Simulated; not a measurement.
# SiO2: Y on a Si site, part 2 of 4

What does Y on a Si site do to the electrons of SiO2 (I-42d host)? The defect is relaxed in a supercell and its densities are compared with the perfect crystal's.

DFT PBE, scalar-relativistic, plane waves, PAW. The steps go on from the part before.

**3. Relaxing the defect cell**

Atoms within 3.2 Å of the site are nudged at random by about 0.03 Å, and the nearest get small starting moments, so that symmetry and spin can break.

input.yaml, as its differences from that of step 2:

```diff
@@ -6,3 +6,3 @@
   atoms:
-    - { symbol: Si, position: [0.0, 0.0, 0.0] }
+    - { symbol: "Y", position: [0.0012876511, -0.0012700239, -0.0026678489], spin: 0.5 }
     - { symbol: Si, position: [0.0, 0.0, 0.5] }
@@ -14,3 +14,3 @@
     - { symbol: Si, position: [0.5, 0.5, 0.5] }
-    - { symbol: Si, position: [0.125, 0.375, 0.25] }
+    - { symbol: Si, position: [0.1266686874, 0.3782341521, 0.2505290763] }
     - { symbol: Si, position: [0.125, 0.375, 0.75] }
@@ -18,6 +18,6 @@
     - { symbol: Si, position: [0.625, 0.375, 0.25] }
-    - { symbol: Si, position: [0.125, 0.875, 0.75] }
-    - { symbol: Si, position: [0.125, 0.875, 0.25] }
+    - { symbol: Si, position: [0.133195403, 0.880668128, 0.7564555288] }
+    - { symbol: Si, position: [0.1305399462, 0.8805575721, 0.2571426408] }
     - { symbol: Si, position: [0.625, 0.875, 0.25] }
-    - { symbol: Si, position: [0.625, 0.875, 0.75] }
+    - { symbol: Si, position: [0.6210419866, 0.8692117235, 0.7472532892] }
     - { symbol: O, position: [0.3125, 0.49919, 0.375] }
@@ -29,4 +29,4 @@
     - { symbol: O, position: [0.8125, 0.99919, 0.375] }
-    - { symbol: O, position: [0.8125, 0.99919, 0.875] }
-    - { symbol: O, position: [0.12419, 0.1875, 0.125] }
+    - { symbol: O, position: [0.8097712882, 0.999540087, 0.8667303016], spin: 0.5 }
+    - { symbol: O, position: [0.1185743725, 0.182826892, 0.1193772154], spin: 0.5 }
     - { symbol: O, position: [0.12419, 0.1875, 0.625] }
@@ -42,3 +42,3 @@
     - { symbol: O, position: [0.5625, 0.37581, 0.375] }
-    - { symbol: O, position: [0.0625, 0.87581, 0.875] }
+    - { symbol: O, position: [0.0608656254, 0.8777214434, 0.871975656], spin: 0.5 }
     - { symbol: O, position: [0.0625, 0.87581, 0.375] }
@@ -51,5 +51,7 @@
     - { symbol: O, position: [0.00081, 0.9375, 0.625] }
-    - { symbol: O, position: [0.00081, 0.9375, 0.125] }
+    - { symbol: O, position: [0.0025262417, 0.9364762655, 0.1260412409], spin: 0.5 }
     - { symbol: O, position: [0.50081, 0.9375, 0.125] }
     - { symbol: O, position: [0.50081, 0.9375, 0.625] }
+magnetization:
+  spin_polarized: true
 basis:
@@ -67,5 +69,10 @@
   stress: false
-  eigenvalues: true
+  eigenvalues: false
   bader: false
-  write_density: true
+  write_density: false
   volumetric_format: npy
+  populations: true
+relax:
+  adjacent_minimum: "off"
+  max_steps: 30
+  f_tol: 0.05
```

Run with:

```
$ dft run input.yaml --threads 4 --pin off --max-ram 10240MiB --backend cpu --events-out ev --progress --plain --runs-dir out
```

Standard output:

```text
settings of this run that can trade accuracy for cost: output.eigenvalues: false. Do not mix this run's numbers with those of runs without the same settings; the input reference describes each key
Warning: RAYON_NUM_THREADS=4 ignored (pool sized by the plan → 4); use --threads N
Engine: dft, aarch64-unknown-linux-gnu
Pseudopotentials: kind: paw
Pseudopotential: Y, paw, valence charge 11, recommended cutoff 420 eV (normal), Y.paw
Pseudopotential: Si, paw, valence charge 4, recommended cutoff 420 eV (normal), Si.paw
Pseudopotential: O, paw, valence charge 6, recommended cutoff 420 eV (normal), O.paw
Functional definition: PBE
  parameter kappa = 0.804
  parameter beta = 0.06672455060314922
  exchange = pbe_x(kappa = kappa, mu = beta*pi^2/3)
  correlation = pbe_c(beta = beta)
Crystal: 48 atoms, lattice volume = 675.251 Å³
Basis set: ecut = 420 eV, 13185 PW (Γ), exchange–correlation on 128×128×144 points (8 copies of the dense FFT grid, shifted against one another)
Bands: 181, of which v1, the nominal top of the filled ones, is band 132 counted from 1 (131 counted from 0)
Symmetry: 1 space group operations
Space group: P1 (ITA 1), of the structure as read, at distance tolerance 8.8e-5 Å
Magnetic group: BNS 1.1 (UNI 1), of the structure as read, at distance tolerance 8.8e-5 Å
k-points: 8
Non-local potential: Y, projectors of the file, l = 0: 3, l = 1: 2, l = 2: 2, l = 3: 1
Non-local potential: Si, projectors of the file, l = 0: 2, l = 1: 2, l = 2: 2
Non-local potential: O, projectors of the file, l = 0: 2, l = 1: 2, l = 2: 1
PAW form: soft (Blöchl's): semilocal exchange-correlation on the pseudo side does not see the compensation charge
PAW one-centre angular grid: Y, 590 points (default); XC on 64 Gauss nodes
PAW one-centre angular grid: Si, 110 points (default); XC on 64 Gauss nodes
PAW one-centre angular grid: O, 110 points (default); XC on 64 Gauss nodes
Initial density: superposition of atomic densities (chi_scale 0.1, normalization cell, long waves kept (reshape's long-wave potential 0.24 eV rms))
Starting moments: Σ|m| = 2.5 μB on 5 of 48 sites
Initial wavefunctions: pseudopotential atomic-orbital guess
Functional: x = pbe(κ = 0.804, μ = 0.2195149727645171), c = pbe(β = 0.06672455060314922)
SCF iter   1: F=—  HF=-31580.377212 eV  |F-HF|=—  |Δ(HF+E_count)|=         —  Δρ=6.23e-2 (↑5.90e-2 ↓6.23e-2)  dr2=1.02e2  dr2_m=3.67e-1  M=1.000 μB ∫|m|=1.077 μB  β_m=0.30  ethr=3.10e-3  ⟨swp⟩=6.1  Hψ=12860  notcnv=0  defer=211
Mixer restart at iter 1: flushing history
preconditioner: auto → Resta (q_TF=auto, 2.332 Å⁻¹)  ε∞=2.7  [insulator: Δε(μ)=0.162 eV  Ē_g=17.446 eV  σ=0.050 eV  W_gap=0.98  n_scr=144 (ndim 8)  ℏωp=22.8 eV  f_vac=0.094  D(μ)=0.51/eV (n_scr^D=0)  ε∞_Penn≈2.7]
spin=Collinear: Resta preconditioning applied to the charge; magnetization (m = ρ↑ − ρ↓) channel mixes plain (no charge-response kernel on spin).
SCF iter   2: F=—  HF=-31572.512081 eV  |F-HF|=—  |Δ(HF+E_count)|=    7.87e0  Δρ=3.15e-2 (↑2.82e-2 ↓3.15e-2)  dr2=2.84e1  dr2_m=2.02e-1  M=1.000 μB ∫|m|=1.075 μB  β_m=0.43  ethr=3.10e-3  ⟨swp⟩=3.0  Hψ=5681  notcnv=0  defer=669
SCF iter   3: F=—  HF=-31578.499553 eV  |F-HF|=—  |Δ(HF+E_count)|=    5.99e0  Δρ=1.22e-2 (↑1.15e-2 ↓1.22e-2)  dr2=3.11e0  dr2_m=4.04e-2  M=1.000 μB ∫|m|=1.078 μB  β_m=0.61  ethr=3.10e-3  ⟨swp⟩=3.5  Hψ=5604  notcnv=0  defer=680
SCF iter   4: F=—  HF=-31579.501379 eV  |F-HF|=—  |Δ(HF+E_count)|=    1.00e0  Δρ=2.69e-3 (↑2.63e-3 ↓2.69e-3)  dr2=2.01e-1  dr2_m=2.87e-3  M=1.000 μB ∫|m|=1.073 μB  β_m=0.74  ethr=1.18e-3  ⟨swp⟩=3.1  Hψ=4743  notcnv=0  defer=674
SCF iter   5: F=—  HF=-31579.509047 eV  |F-HF|=—  |Δ(HF+E_count)|=         —  Δρ=1.39e-3 (↑1.32e-3 ↓1.39e-3)  dr2=3.75e-2  dr2_m=1.11e-4  M=1.000 μB ∫|m|=1.068 μB  β_m=0.74  ethr=7.66e-5  ⟨swp⟩=2.3  Hψ=4964  notcnv=0  defer=674
Mixer restart at iter 5: flushing history
SCF iter   6: F=—  HF=-31579.530686 eV  |F-HF|=—  |Δ(HF+E_count)|=   2.16e-2  Δρ=8.77e-4 (↑8.77e-4 ↓8.76e-4)  dr2=1.44e-2  dr2_m=1.64e-5  M=1.000 μB ∫|m|=1.066 μB  β_m=0.63  ethr=1.43e-5  ⟨swp⟩=2.0  Hψ=5102  notcnv=0  defer=674
SCF iter   7: F=—  HF=-31579.527603 eV  |F-HF|=—  |Δ(HF+E_count)|=   3.08e-3  Δρ=2.21e-4 (↑2.14e-4 ↓2.21e-4)  dr2=1.28e-3  dr2_m=4.74e-6  M=1.000 μB ∫|m|=1.066 μB  β_m=0.79  ethr=5.47e-6  ⟨swp⟩=2.0  Hψ=4576  notcnv=0  defer=674
SCF iter   8: F=—  HF=-31579.529413 eV  |F-HF|=—  |Δ(HF+E_count)|=   1.81e-3  Δρ=7.65e-5 (↑7.65e-5 ↓7.46e-5)  dr2=1.38e-4  dr2_m=3.19e-7  M=1.000 μB ∫|m|=1.065 μB  β_m=0.72  ethr=4.85e-7  ⟨swp⟩=2.0  Hψ=4140  notcnv=0  defer=674
SCF iter   9: F=—  HF=-31579.529471 eV  |F-HF|=—  |Δ(HF+E_count)|=   5.80e-5  Δρ=2.49e-5 (↑2.38e-5 ↓2.49e-5)  dr2=1.23e-5  dr2_m=5.73e-8  M=1.000 μB ∫|m|=1.065 μB  β_m=0.74  ethr=5.24e-8  ⟨swp⟩=2.0  Hψ=4984  notcnv=0  defer=674
SCF iter  10: F=-31579.529485 eV  HF=-31579.529485 eV  |F-HF|=3.40e-7  |Δ(HF+E_count)|=   1.38e-5  Δρ=8.69e-6 (↑8.24e-6 ↓8.69e-6)  dr2=1.85e-6  dr2_m=6.58e-9  M=1.000 μB ∫|m|=1.065 μB  ethr=4.68e-9  ⟨swp⟩=1.1  Hψ=7303  notcnv=0
SCF 1 converged in 10 iterations: F = -31579.529485 eV  dr2 = 1.85e-6
relax step   1: F+E_penalty+E_count = -31579.52948474 eV  Δ(F+E_penalty+E_count) = +0.000e0 eV  max|allowed force component| = 1.887e1 eV/Å  Δτ_max = 0.0000 Å  (10 SCF iters, dr2 threshold 6.25e-5 eV, accepted)
[... from here on, the SCF cycles and remarks between the steps are left out ...]
relax step   2: F+E_penalty+E_count = -31590.45038533 eV  Δ(F+E_penalty+E_count) = -1.092e1 eV  max|allowed force component| = 6.518e0 eV/Å  Δτ_max = 0.1994 Å  (8 SCF iters, dr2 threshold 1.00e-4 eV, accepted)
relax step   3: F+E_penalty+E_count = -31593.80862186 eV  Δ(F+E_penalty+E_count) = -3.358e0 eV  max|allowed force component| = 1.497e0 eV/Å  Δτ_max = 0.1993 Å  (14 SCF iters, dr2 threshold 1.00e-4 eV, accepted)
relax step   4: F+E_penalty+E_count = -31594.80410244 eV  Δ(F+E_penalty+E_count) = -9.955e-1 eV  max|allowed force component| = 7.357e-1 eV/Å  Δτ_max = 0.2000 Å  (12 SCF iters, dr2 threshold 1.00e-4 eV, accepted)
relax step   5: F+E_penalty+E_count = -31594.96810188 eV  Δ(F+E_penalty+E_count) = -1.640e-1 eV  max|allowed force component| = 5.184e-1 eV/Å  Δτ_max = 0.2000 Å  (14 SCF iters, dr2 threshold 3.38e-5 eV, accepted)
relax step   6: F+E_penalty+E_count = -31594.99274860 eV  Δ(F+E_penalty+E_count) = -2.465e-2 eV  max|allowed force component| = 3.666e-1 eV/Å  Δτ_max = 0.2000 Å  (13 SCF iters, dr2 threshold 6.49e-5 eV, accepted)
relax step   7: F+E_penalty+E_count = -31595.03127790 eV  Δ(F+E_penalty+E_count) = -3.853e-2 eV  max|allowed force component| = 3.399e-2 eV/Å  Δτ_max = 0.0916 Å  (11 SCF iters, dr2 threshold 6.67e-5 eV, accepted)
relax step   8: F+E_penalty+E_count = -31595.03127969 eV  Δ(F+E_penalty+E_count) = -1.789e-6 eV  max|allowed force component| = 3.559e-2 eV/Å  Δτ_max = 0.0000 Å  (7 SCF iters, accepted)
SCF converged after 7 iterations
Magnetization: 1.0000 μB (132.0000 up, 131.0000 down)
Absolute magnetization: 1.0819 μB (∫|ρ↑−ρ↓|, with the PAW one-centre terms)
Spin contamination: 0.0017 ħ² per cell (⟨S²⟩ above its minimum at these occupations)
Per-site moments (μB) at R_I (Å): [(0.003178650228123228, 0.8695197512725782), (1.6501426824053542e-5, 0.6706471420545883), (4.083263550695915e-5, 0.6705646160653568), (-0.0001407235629812657, 0.6654176172327244), (3.903622929525475e-5, 0.6703818652404133), (-0.00015114311822936267, 0.6655652791280408), (-6.110654882814645e-6, 0.6699686129120621), (2.0069665939463557e-5, 0.6707545100882657), (-0.000800446994924882, 0.6629547119526679), (-5.242018119940136e-6, 0.6674378130867133), (-5.230180517554905e-6, 0.6674569919772082), (-2.329858389614134e-6, 0.6680764486691493), (-0.0008442308423942515, 0.6639177100679285), (-0.0008011403743771526, 0.663271532120932), (-3.5133009113955232e-6, 0.6678635483248226), (-0.0008594050146915398, 0.6641076390921254), (0.013104452087724778, 0.6719968435348826), (0.0003244205088410852, 0.6699686129120621), (0.0012190055975052068, 0.6657033513571158), (0.000841696718620325, 0.671414913536175), (0.029329924539491813, 0.6697652186394775), (0.0042758141643300905, 0.6725134056243054), (0.0018166383036191146, 0.6704078360532759), (0.13484619684669374, 0.6641076390921254), (0.12499482713980899, 0.6629547119526679), (0.0009700058642420901, 0.6716819519486983), (0.0028893539655888536, 0.6702096808662654), (0.0012139591629321642, 0.6657297247729657), (0.015661527837627236, 0.6716103818217319), (0.03242945249010569, 0.6695206739182357), (0.0003460186719449006, 0.6704617461543554), (0.004290614061090276, 0.6735671609987106), (0.004314113705853718, 0.67261786756438), (0.0012332953064714165, 0.6655652791280408), (0.0003303026376507354, 0.6700706716450855), (0.0018935752974505728, 0.6705447925523332), (0.13283550556310833, 0.6639177100679285), (0.012442534107313982, 0.6719358488176178), (0.0008275084670328698, 0.6713301761733852), (0.030715097900000182, 0.6698284479894775), (0.03170034767917942, 0.6696940206070205), (0.0027764352962479292, 0.6702232142765528), (0.001045283062509138, 0.671842357290982), (0.00034042432625663063, 0.6703241561359659), (0.00417055155105015, 0.6736936300053679), (0.12608162343713433, 0.663271532120932), (0.0012296100062195079, 0.6654176172327244), (0.01470573500205546, 0.6714746142658056)]
Free energy (F): -31595.031280 eV
Harris-Foulkes:  -31595.031280 eV  (|F-HF|=1.05e-9)
Internal energy: -31595.005821 eV  (E = F + TS)
E sigma→0 (E₀):  -31595.018550 eV
Entropy (-TS):   -0.025459 eV (-0.530 meV/atom)
Fermi energy:    1.885922 eV
--- Per-component energies (eV) ---
  E_band       = -1419.172151
  E_kinetic    = 6687.326825
  E_local      = -17773.030755  (includes V_loc(G=0)·N_el)
  E_nonlocal   = 1949.446764
  E_hartree    = 6465.846943
  E_xc         = -3387.168402
  E_vxc        = -3946.249197  (∫ρ·V_xc dr)
  E_paw        = -15605.657661  (= ΣΔE_a)
  E_vpaw       = -1268.441736  (= ΣTr[D̂ρ^β])
  E_aug_tail   = 0.082086  (compensation charges beyond the density's cutoff)
  E_ewald      = -9931.851620
  E_smearing   = -0.025459  (= −TS)
  E_closure    = 0.000000  (closes the sum)
  Σ components = -31595.031280   (vs F -31595.031280, Δ=0.00e0)
--- Forces (eV/Å), atoms counted from 1 ---
  atom   1  Y      0.00158862    -0.00489621     0.00239304
  atom   2  Si     0.02316698     0.02183343    -0.00371523
  atom   3  Si    -0.02254060     0.02675496    -0.00322442
  atom   4  Si    -0.00275690     0.00434087    -0.00262097
  atom   5  Si     0.02839568    -0.01038388    -0.02026756
  atom   6  Si    -0.00904914    -0.01251324     0.00890838
  atom   7  Si     0.00814024    -0.00235230    -0.00218822
  atom   8  Si    -0.01092939    -0.01017270     0.00889553
  atom   9  Si    -0.02353161     0.01641200     0.01696491
  atom  10  Si     0.01489139     0.00574390    -0.00910189
  atom  11  Si    -0.02187509    -0.00665879    -0.01927269
  atom  12  Si     0.00894029    -0.01745759    -0.00226660
  atom  13  Si     0.02263481    -0.00755308     0.03558706
  atom  14  Si     0.02825813     0.00402558     0.02612753
  atom  15  Si    -0.01302958     0.01388729    -0.00821672
  atom  16  Si     0.00395722     0.01203108     0.02223220
  atom  17  O      0.00259526     0.00170456     0.00351011
  atom  18  O     -0.00232856     0.00346243    -0.00520372
  atom  19  O      0.00436271     0.00026156     0.00206572
  atom  20  O     -0.00188515     0.00810736    -0.00544723
  atom  21  O     -0.01010281    -0.00419038    -0.01557756
  atom  22  O     -0.00007065     0.01886338    -0.00881773
  atom  23  O      0.00678738     0.00163068    -0.00036201
  atom  24  O     -0.00335028    -0.02117333     0.00467341
  atom  25  O      0.00260619    -0.01226130    -0.00012768
  atom  26  O     -0.00293693    -0.00647116    -0.00883838
  atom  27  O      0.00762237     0.01796899     0.00144551
  atom  28  O      0.00259605     0.00641325     0.01193586
  atom  29  O      0.00193510     0.00960396    -0.00504638
  atom  30  O     -0.01243714    -0.01509890    -0.00681510
  atom  31  O     -0.00702743    -0.00035553    -0.00420532
  atom  32  O      0.01511453    -0.00472018    -0.00513929
  atom  33  O     -0.00801362    -0.01088631    -0.00604363
  atom  34  O     -0.00181309    -0.00365093     0.00164390
  atom  35  O      0.00283324     0.00473100    -0.00022145
  atom  36  O     -0.00044030    -0.00287037    -0.00271178
  atom  37  O     -0.00757169     0.02278575     0.00735904
  atom  38  O     -0.01542004    -0.01068752     0.00777866
  atom  39  O      0.00201831    -0.00996570    -0.00722052
  atom  40  O     -0.00732766     0.00433527    -0.00206463
  atom  41  O      0.00401200     0.00347930    -0.00525039
  atom  42  O     -0.00441385    -0.02002187     0.00444430
  atom  43  O     -0.00373928    -0.00182861    -0.00888948
  atom  44  O      0.00271220     0.00670196    -0.00831049
  atom  45  O      0.00258651     0.00384168    -0.02151448
  atom  46  O      0.00800587    -0.00333879     0.01945259
  atom  47  O     -0.00129364    -0.01194197     0.01811770
  atom  48  O     -0.01188436    -0.00745544    -0.00487178
  max |Σ_I F_I| component: 1.79e-5 eV/Å
--- Relaxed structure (8 steps of the walk, 8 accepted, 0 SCFs on fresh bases) ---
  F+E_penalty+E_count = -31595.03127969 eV   max|allowed force component| = 3.559e-2 eV/Å
  atoms:
    - { symbol: Y, position: [-0.003688596116772607, -0.004059771105091241, -0.008123388996171294] }
    - { symbol: Si, position: [0.0016651259330192625, -0.007658239335311734, 0.5198670053699346] }
    - { symbol: Si, position: [0.46959522753841865, -0.0025412907486787595, 0.480689982028172] }
    - { symbol: Si, position: [0.5038620698666835, 0.002585855349694979, 0.004789590304337735] }
    - { symbol: Si, position: [0.01102259238327924, 0.48414095516641975, 0.4817902211425624] }
    - { symbol: Si, position: [-0.0018305892296407887, 0.4986296485487777, -0.003854601186107504] }
    - { symbol: Si, position: [0.5018226953230275, 0.5013510066630339, 0.002675367472706063] }
    - { symbol: Si, position: [0.51684098840475, 0.5264279273236375, 0.5181693566463138] }
    - { symbol: Si, position: [0.15496303853812252, 0.38963687255778956, 0.2576894054110232] }
    - { symbol: Si, position: [0.1283735536289024, 0.3703302903822905, 0.7458024058579714] }
    - { symbol: Si, position: [0.6176054882226949, 0.37532340314840573, 0.7449818294764003] }
    - { symbol: Si, position: [0.6329705304196676, 0.38282791249637893, 0.25724986438340125] }
    - { symbol: Si, position: [0.13461944588081412, 0.8442762985825422, 0.7398093757130731] }
    - { symbol: Si, position: [0.10142639977964332, 0.8690474149708995, 0.25787671907963233] }
    - { symbol: Si, position: [0.6245277456329978, 0.8743967622290364, 0.2573109810189597] }
    - { symbol: Si, position: [0.6058878129275648, 0.8947211285458398, 0.737852582997608] }
    - { symbol: O, position: [0.33130113211254686, 0.5367610275982398, 0.39943123005999676] }
    - { symbol: O, position: [0.31451570748750324, 0.499043922997255, 0.8741190038645781] }
    - { symbol: O, position: [0.8089134482056932, 0.48962181372453467, 0.8683621205883655] }
    - { symbol: O, position: [0.8245503884638544, 0.4933379772286637, 0.36516880430211235] }
    - { symbol: O, position: [0.3124749674279327, 0.9892525014734173, 0.8738405596638372] }
    - { symbol: O, position: [0.2821173853545594, 1.0011591368673012, 0.358272188516515] }
    - { symbol: O, position: [0.8143901859987204, 0.9966165380321469, 0.39954388755731823] }
    - { symbol: O, position: [0.7735854990154858, 1.0424636546996735, 0.8490801477888559] }
    - { symbol: O, position: [0.1852099553961754, 0.2201374889391602, 0.14122122089791675] }
    - { symbol: O, position: [0.12931077722213125, 0.17810123439151898, 0.6373278164000606] }
    - { symbol: O, position: [0.5966255847511674, 0.18408132569022662, 0.605138404936372] }
    - { symbol: O, position: [0.622837688357092, 0.19165189756310902, 0.13134720205500386] }
    - { symbol: O, position: [0.14003892222155462, 0.6692978210520193, 0.5964343402003373] }
    - { symbol: O, position: [0.11375983507515704, 0.6906933676213741, 0.12609943708781796] }
    - { symbol: O, position: [0.6280427163207967, 0.6888653122527423, 0.13140495429737192] }
    - { symbol: O, position: [0.641115229215195, 0.7152404025977277, 0.6408599802976751] }
    - { symbol: O, position: [0.07465964103862997, 0.3576241672852399, 0.35789839458866757] }
    - { symbol: O, position: [0.06167395924716995, 0.38034891378937674, 0.8704156027360294] }
    - { symbol: O, position: [0.5609732794218962, 0.37542943341922946, 0.8743410022708473] }
    - { symbol: O, position: [0.582714066498075, 0.4008476151012754, 0.3971123649693619] }
    - { symbol: O, position: [0.08023708460625478, 0.8085316720043276, 0.8527598667280407] }
    - { symbol: O, position: [0.06728299821927444, 0.8631664385756154, 0.3996567555797765] }
    - { symbol: O, position: [0.5381689845020361, 0.8713001936059293, 0.36275218645636037] }
    - { symbol: O, position: [0.5649375407999964, 0.8853600357342284, 0.8743251566867347] }
    - { symbol: O, position: [0.011645270162489604, 0.4372002239505903, 0.12638462818538387] }
    - { symbol: O, position: [0.00893309778766127, 0.42180192462367616, 0.6062577764992223] }
    - { symbol: O, position: [0.5077092455169706, 0.4591586015355089, 0.636792664907494] }
    - { symbol: O, position: [0.5036636464422877, 0.44177910067923554, 0.1305765382208643] }
    - { symbol: O, position: [0.0017265527049086238, 0.9270549287135686, 0.643808373378483] }
    - { symbol: O, position: [-0.045152765045762794, 0.9221749905045058, 0.14123022921362466] }
    - { symbol: O, position: [0.510594740439938, 0.9396969881523656, 0.13070407628083028] }
    - { symbol: O, position: [0.4562509079994342, 0.9267294145205494, 0.5955934881643252] }
--- Löwdin populations: 48 sites ---
  site symbol       q [e]    m [muB]
     0      Y      9.6999    -0.0220
     1     Si      2.2107    -0.0008
     2     Si      2.2105    -0.0010
     3     Si      2.1977    -0.0017
     4     Si      2.2106    -0.0010
     5     Si      2.1975    -0.0018
     6     Si      2.2035    -0.0000
     7     Si      2.2108    -0.0009
     8     Si      2.2563    -0.0060
     9     Si      2.1974    -0.0002
    10     Si      2.1976    -0.0002
    11     Si      2.1982    -0.0002
    12     Si      2.2590    -0.0062
    13     Si      2.2568    -0.0060
    14     Si      2.1979    -0.0002
    15     Si      2.2589    -0.0063
    16      O      6.7719     0.0175
    17      O      6.7859     0.0004
    18      O      6.7882     0.0018
    19      O      6.7863     0.0012
    20      O      6.7674     0.0393
    21      O      6.7823     0.0060
    22      O      6.7819     0.0023
    23      O      6.6805     0.1987
    24      O      6.6846     0.1852
    25      O      6.7862     0.0013
    26      O      6.7812     0.0037
    27      O      6.7874     0.0017
    28      O      6.7693     0.0208
    29      O      6.7665     0.0435
    30      O      6.7857     0.0005
    31      O      6.7824     0.0060
    32      O      6.7822     0.0060
    33      O      6.7881     0.0018
    34      O      6.7859     0.0005
    35      O      6.7817     0.0024
    36      O      6.6816     0.1957
    37      O      6.7722     0.0166
    38      O      6.7864     0.0012
    39      O      6.7663     0.0411
    40      O      6.7671     0.0426
    41      O      6.7812     0.0036
    42      O      6.7861     0.0014
    43      O      6.7856     0.0005
    44      O      6.7818     0.0058
    45      O      6.6846     0.1868
    46      O      6.7875     0.0018
    47      O      6.7698     0.0196
  spilling = 0.013159 (of n_electrons = 263.000000)
settings of this run that can trade accuracy for cost: output.eigenvalues: false. Do not mix this run's numbers with those of runs without the same settings; the input reference describes each key
```

Wall time 8.7 min (4 threads of Arm Neoverse V1, shared host); peak memory 3.5 GiB.

```
step  energy from step 1 (eV)  largest force component (eV/Å)
   1                    0.000                          18.873
   2                  -10.921                           6.518
   3                  -14.279                           1.497
   4                  -15.275                           0.736
   5                  -15.439                           0.518
   6                  -15.463                           0.367
   7                  -15.502                           0.034
   8                  -15.502                           0.036
```

(Continued in part 3 of 4.)
